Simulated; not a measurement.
**In2Ag: one candidate structure**

Where does In2Ag go from the start given, AlB2 type (P6/mmm, No. 191)?

The COD entry's cell or inner coordinates are ideal or old and differ from later refinements, so a difference from it is no clean test against experiment.

Computed with an electronic-structure code (DFT PBE, scalar-relativistic, plane waves, PAW, unless a step's input says otherwise).

### Step 1. The structure to begin with

It takes space group P6/mmm (No. 191, hexagonal). The conventional cell has a = 4.092 Å, b = 4.092 Å, c = 4.418 Å, α = 90.00°, β = 90.00°, γ = 120.00°. In (site symmetry -6m2) is surrounded by 3 In at 2.36 Å. Ag (site symmetry 6/mmm) has 12 In at 3.23 Å as nearest neighbours.

As a file:

```xyz
3
Lattice="4.0921 0.0000 0.0000 -2.0460 3.5439 0.0000 0.0000 0.0000 4.4184" Properties=species:S:1:pos:R:3 pbc="T T T"
In    0.0000    2.3626    2.2092
In    2.0460    1.1813    2.2092
Ag    0.0000    0.0000    0.0000
```

This is candidate A: AlB2 type (P6/mmm, No. 191).

### Step 2. Quick check of gap, pressure and forces (candidate A)

File input.yaml:

```yaml
crystal:
  lattice:
    - [4.0920999248, 0.0, 0.0]
    - [-2.0460499624, 3.5438624897, 0.0]
    - [0.0, 0.0, 4.4183803175]
  atoms:
    - { symbol: In, position: [0.3333333333, 0.6666666667, 0.5] }
    - { symbol: In, position: [0.6666666667, 0.3333333333, 0.5] }
    - { symbol: Ag, position: [0.0, 0.0, 0.0] }
basis:
  ecutwfc: 420
kpoints:
  mp_grid: { grid: [6, 6, 4] }
hamiltonian:
  xc: pbe
scf:
  occupations: { method: gaussian, width: 0.1 }
  lower_state_search: "off"
output:
  forces: true
  stress: true
  eigenvalues: true
```

Started as:

```bash
> dft run input.yaml --threads 1 --pin off --max-ram 2560MiB --backend cpu --events-out ev --progress --plain --runs-dir out
```

The log of the run (excerpt; [...] marks lines left out):

```text
Warning: RAYON_NUM_THREADS=1 ignored (pool sized by the plan → 1); use --threads N
[...]
Pseudopotentials: kind: paw
Pseudopotential: In, paw, valence charge 13, recommended cutoff 420 eV (normal), In.paw
Pseudopotential: Ag, paw, valence charge 19, recommended cutoff 420 eV (normal), Ag.paw
Functional definition: PBE
[...]
Crystal: 3 atoms, lattice volume = 64.075 Å³
Basis set: ecut = 420 eV, 1215 PW (Γ), exchange–correlation on 60×60×60 points (8 copies of the dense FFT grid, shifted against one another)
Bands: 27, of which v1, the nominal top of the filled ones, is band 23 counted from 1 (22 counted from 0)
Symmetry: 24 space group operations
Space group: P6/mmm (ITA 191), of the structure as read, at distance tolerance 4.0e-5 Å
[...]
SCF iter   7: F=-18782.573508 eV  HF=-18782.573508 eV  |F-HF|=1.16e-9  |Δ(HF+E_count)|=   2.37e-8  Δρ=4.34e-6  dr2=1.09e-8  ethr=2.22e-10  ⟨swp⟩=6.8  Hψ=2373  notcnv=0
[...]
SCF converged after 7 iterations
Free energy (F): -18782.573508 eV
[...]
E sigma→0 (E₀):  -18782.567564 eV
Entropy (-TS):   -0.011889 eV (-3.963 meV/atom)
Fermi energy:    13.095340 eV
[...]
--- Forces (eV/Å), atoms counted from 1 ---
  atom   1  In     0.00000000    -0.00000000     0.00000000
  atom   2  In    -0.00000000     0.00000000     0.00000000
  atom   3  Ag    -0.00000000     0.00000000     0.00000000
[...]
--- Stress (GPa, compression-positive) ---
       47.203827       0.000000       0.000000
        0.000000      47.203827       0.000000
        0.000000       0.000000      -2.999779
  P = ⅓ Tr σ = 30.4693 GPa (304.693 kbar)
--- Band table (eV; the first three rows and the last of 21) ---
[... band rows left out ...]
[...]
```

It took 1.8 s on 1 thread of Arm Neoverse V2, shared host; peak memory 0.33 GiB.

Read-out: pressure 30.5 GPa, largest force 0.00 eV/Å, gap on this mesh none (metal). Stress or forces are large, so a loose relaxation on a coarse mesh comes first.

[end of part 1 of 3]
